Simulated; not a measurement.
Predict the output of the script below (unnamed code through its Python package).

The script, `robust_ca2zn.py`:
```python
'''Stop the SCF of Ca2Zn from a callback once the residual is small.'''

import dft as az
import numpy as np

FUNCTIONAL = 'PBE'
KMESH = (3, 3, 6)
OCCUPATIONS = 'Fermi-Dirac'
SIGMA = 0.02
TOLERANCE = 1e-07
MAX_ITERATIONS = 150
EXTRA_BANDS = 12


def main() -> None:
    vectors = np.array([
        [7.4585, 0.0, 0.0],
        [0.0, 7.4585, 0.0],
        [0.0, 0.0, 3.9484],
    ])
    crystal = (
        az.Lattice.of(vectors)
        .atom('Ca', [0.2822, 0.2822, 0.0])
        .atom('Ca', [0.7178, 0.7178, 0.0])
        .atom('Ca', [0.2178, 0.7822, 0.5])
        .atom('Ca', [0.7822, 0.2178, 0.5])
        .atom('Zn', [0.0, 0.0, 0.0])
        .atom('Zn', [0.5, 0.5, 0.5])
    )

    job = (
        crystal.calculation()
        .functional(FUNCTIONAL)
        .basis(31 * az.Ry)
        .kpoints(*KMESH, center='monkhorst-pack')
        .occupations(OCCUPATIONS, width=SIGMA)
        .eigensolver('davidson')
        .scf(tolerance=TOLERANCE, max_iterations=MAX_ITERATIONS, extra_bands=EXTRA_BANDS)
    )

    token = az.CancelToken()


    def watch(event):
        if event['event'] == 'scf_iter':
            row = event['data']
            print(f'iteration {row["iter"]:2d}  Harris-Foulkes {row["harris_foulkes_ev"]:.5f} eV  residual {row["dr2_ev"]:.2e} eV')
            if row['dr2_ev'] < 1e-3:
                token.cancel()


    try:
        job.session().plan().execute(on_event=watch, cancel=token)
        print('finished before the stop was seen')
    except az.CancelledError:
        print('stopped by the token')


if __name__ == '__main__':
    main()
```

```console
$ python robust_ca2zn.py
iteration  1  Harris-Foulkes -13905.59707 eV  residual 1.20e-02 eV
iteration  2  Harris-Foulkes -13905.59788 eV  residual 4.37e-03 eV
iteration  3  Harris-Foulkes -13905.59756 eV  residual 1.75e-03 eV
iteration  4  Harris-Foulkes -13905.59698 eV  residual 1.31e-04 eV
stopped by the token
```

Caveats:
- These settings explore the input space; cutoff and mesh may be short of convergence.
- The structure comes from a database of computed cells and needn't be a stable or known phase.
- Hardware and time: 2.2 s on 1 thread of AMD EPYC 9R14 (Zen 4) (shared host), peak memory 0.47 GiB.

(Lines on the test bed's own set-up are left out of the output.)
